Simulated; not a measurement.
# The series with 12 electrons, Ni¹⁶⁺ to Fm⁸⁸⁺

What does a rising nuclear charge do to the levels of a fixed set of electrons? The series is run ion by ion, all in [Ne] 3s2.

Method: Dirac Kohn-Sham, BLYP, spin-unpolarised, spherical densities, point nucleus. Code: a radial shooting solver on a logarithmic mesh, Libxc functionals.

**1. The atom as given**

```
electrons     : 12
ions          : Ni¹⁶⁺, Kr²⁴⁺, Ru³²⁺, Te⁴⁰⁺, Nd⁴⁸⁺, Er⁵⁶⁺, Os⁶⁴⁺, Po⁷²⁺, U⁸⁰⁺, Fm⁸⁸⁺
configuration : [Ne] 3s2
```

The outer shells:

[Ne] 3s2
```
[Ne] core
3s [↑↓]
```

**2. Ni¹⁶⁺**

Input:

```text
Z 28
configuration [Ne] 3s2 3p0 4s0 3d0
relativity Dirac
functional b88,lyp
spin unpolarised
j_filling energy
nucleus point
c 137.035999084
```

**3. Kr²⁴⁺**

Changes since step 2:

```diff
@@ -1,2 +1,2 @@
-Z 28
+Z 36
 configuration [Ne] 3s2 3p0 4s0 3d0
```

**4. Ru³²⁺**

Changes since step 3:

```diff
@@ -1,2 +1,2 @@
-Z 36
+Z 44
 configuration [Ne] 3s2 3p0 4s0 3d0
```

**5. Te⁴⁰⁺**

Changes since step 4:

```diff
@@ -1,2 +1,2 @@
-Z 44
+Z 52
 configuration [Ne] 3s2 3p0 4s0 3d0
```

**6. Nd⁴⁸⁺**

Changes since step 5:

```diff
@@ -1,2 +1,2 @@
-Z 52
+Z 60
 configuration [Ne] 3s2 3p0 4s0 3d0
```

**7. Er⁵⁶⁺**

Changes since step 6:

```diff
@@ -1,2 +1,2 @@
-Z 60
+Z 68
 configuration [Ne] 3s2 3p0 4s0 3d0
```

**8. Os⁶⁴⁺**

Changes since step 7:

```diff
@@ -1,2 +1,2 @@
-Z 68
+Z 76
 configuration [Ne] 3s2 3p0 4s0 3d0
```

**9. Po⁷²⁺**

Changes since step 8:

```diff
@@ -1,2 +1,2 @@
-Z 76
+Z 84
 configuration [Ne] 3s2 3p0 4s0 3d0
```

**10. U⁸⁰⁺**

Changes since step 9:

```diff
@@ -1,2 +1,2 @@
-Z 84
+Z 92
 configuration [Ne] 3s2 3p0 4s0 3d0
```

**11. Fm⁸⁸⁺**

Changes since step 10:

```diff
@@ -1,2 +1,2 @@
-Z 92
+Z 100
 configuration [Ne] 3s2 3p0 4s0 3d0
```

**Question.** What will these runs give? Wanted: for each run, ion; E; ε(3p1/2, empty); ε(3p3/2, empty); ε(3d3/2, empty); ε(3d5/2, empty); ε(4s1/2, empty); <r>(4s1/2).

As calculated:

| ion | E (hartree) | ε(3p1/2, empty) (eV) | ε(3p3/2, empty) (eV) | ε(3d3/2, empty) (eV) | ε(3d5/2, empty) (eV) | ε(4s1/2, empty) (eV) | <r>(4s1/2) (bohr) |
| --- | --- | --- | --- | --- | --- | --- | --- |
| Ni¹⁶⁺ | -1393.88169 | -516.45 | -512.59 | -457.38 | -456.65 | -285.78 | 1.187 |
| Kr²⁴⁺ | -2413.86443 | -1077.1 | -1063.9 | -984.39 | -981.52 | -599.19 | 0.8446 |
| Ru³²⁺ | -3728.91665 | -1846.5 | -1812.7 | -1708.7 | -1700.8 | -1028.5 | 0.6534 |
| Te⁴⁰⁺ | -5353.50946 | -2834.4 | -2761.1 | -2632.5 | -2614.7 | -1578.2 | 0.5305 |
| Nd⁴⁸⁺ | -7306.9997 | -4054.6 | -3912.6 | -3758.7 | -3724.0 | -2254.2 | 0.4444 |
| Er⁵⁶⁺ | -9615.1293 | -5525.1 | -5271.0 | -5091.3 | -5029.5 | -3064.6 | 0.3803 |
| Os⁶⁴⁺ | -12312.3715 | -7270.3 | -6841.1 | -6634.8 | -6532.5 | -4020.2 | 0.3304 |
| Po⁷²⁺ | -15445.7401 | -9323.4 | -8628.5 | -8395.0 | -8234.1 | -5135.5 | 0.2903 |
| U⁸⁰⁺ | -19081.3144 | -11730.6 | -10639.6 | -10378.1 | -10136.0 | -6430.3 | 0.2569 |
| Fm⁸⁸⁺ | -23316.2734 | -14558.8 | -12881.6 | -12591.5 | -12239.8 | -7933.0 | 0.2285 |

Between Ni¹⁶⁺ and Fm⁸⁸⁺, 4s1/2 binds 27.8 times more strongly and its mean radius falls by a factor 5.20. The order of these tabulated levels, which need not hold every outer shell, does not change along the series. The configuration is held, so it need not be the ground state of every ion.

Cost: 10 timed runs behind this needed 0.06 to 0.07 s of wall time each (median 0.06 s), on one thread (processor not recorded).
